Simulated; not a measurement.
Working through a comparison of functionals at one structure of BaTiO3, space group R3m

With the program through its Python package.

The cells in order, each with its output:

```python
import warnings

import dft as az
from pymatgen.core import Lattice, Structure
from pymatgen.io.ase import AseAtomsAdaptor
```

```python
warnings.simplefilter("ignore", az.DeckWarning)
```

```python
pmg_structure = Structure(
    Lattice([(2.827367, 1.632381, 2.318393), (-2.827367, 1.632381, 2.318393), (0.0, -3.264762, 2.318393)]),
    ["Ba", "Ti", "O", "O", "O"],
    [
        (0.0, 0.0, 0.0),
        (0.4845, 0.4845, 0.4845),
        (0.5086, 0.5086, 0.0175),
        (0.0175, 0.5086, 0.5086),
        (0.5086, 0.0175, 0.5086),
    ],
)
crystal = az.Crystal.from_ase(AseAtomsAdaptor.get_atoms(pmg_structure))
```

```python
job = (
    crystal.calculation()
    .kpoints(mesh=(6, 6, 6))  # sampling of the Brillouin zone
    .occupations("fixed")
    .stress()
    .band_table()
)
```

```python
rows = []
for value in ["lda", "blyp", "pbesol"]:
    summary = job.functional(value).run().report
    rows.append((value, summary["free_energy_ev"] / len(summary["lattice"]["sites"]), summary["n_iterations"], sum(summary["stress_gpa"][i][i] for i in range(3)) / 3, summary["gap_by_band_count_ev"], summary["n_kpoints"]))

print("  functional   F/atom (eV)    iterations       P (GPa)  gap by band count (eV)      k-points")
for row in rows:
    print(f"{str(row[0]):>12s}  {row[1]:12.5f}  {row[2]:12d}  {row[3]:12.3f}  {row[4]:22.3f}  {row[5]:12d}")
```

      functional   F/atom (eV)    iterations       P (GPa)  gap by band count (eV)      k-points
             lda   -1980.88986             8        -6.063                   2.350            32
            blyp   -2038.14762             7        10.569                   2.461            32
          pbesol   -2005.49575             7        -1.248                   2.391            32

From lowest to highest: LDA (-6.1 GPa), PBEsol (-1.2 GPa) and BLYP (10.6 GPa). At a fixed cell a lower pressure usually means a smaller equilibrium volume, so LDA prefers the smallest cell and BLYP the largest. Gaps by band count in the reports: LDA 2.35 eV, BLYP 2.46 eV and PBEsol 2.39 eV (Kohn-Sham values on this mesh, as a rule under measured gaps).

What to keep in mind:
- Spin is left out of this run.
- Semilocal gaps usually lie well under measured ones.
- Pressure is positive in compression.
- The structure is a deposited one; some such entries were measured under pressure or heat, so a shift against it needn't be the functional's error alone.
- Levels are Kohn-Sham eigenvalues on this mesh, without spin-orbit coupling.
- Total energies of different functionals can't be compared; pressures, moments and gaps at this one structure can.
- Timing: 19 s on 1 thread of Arm Neoverse V2 (shared host), peak memory 0.5 GiB.
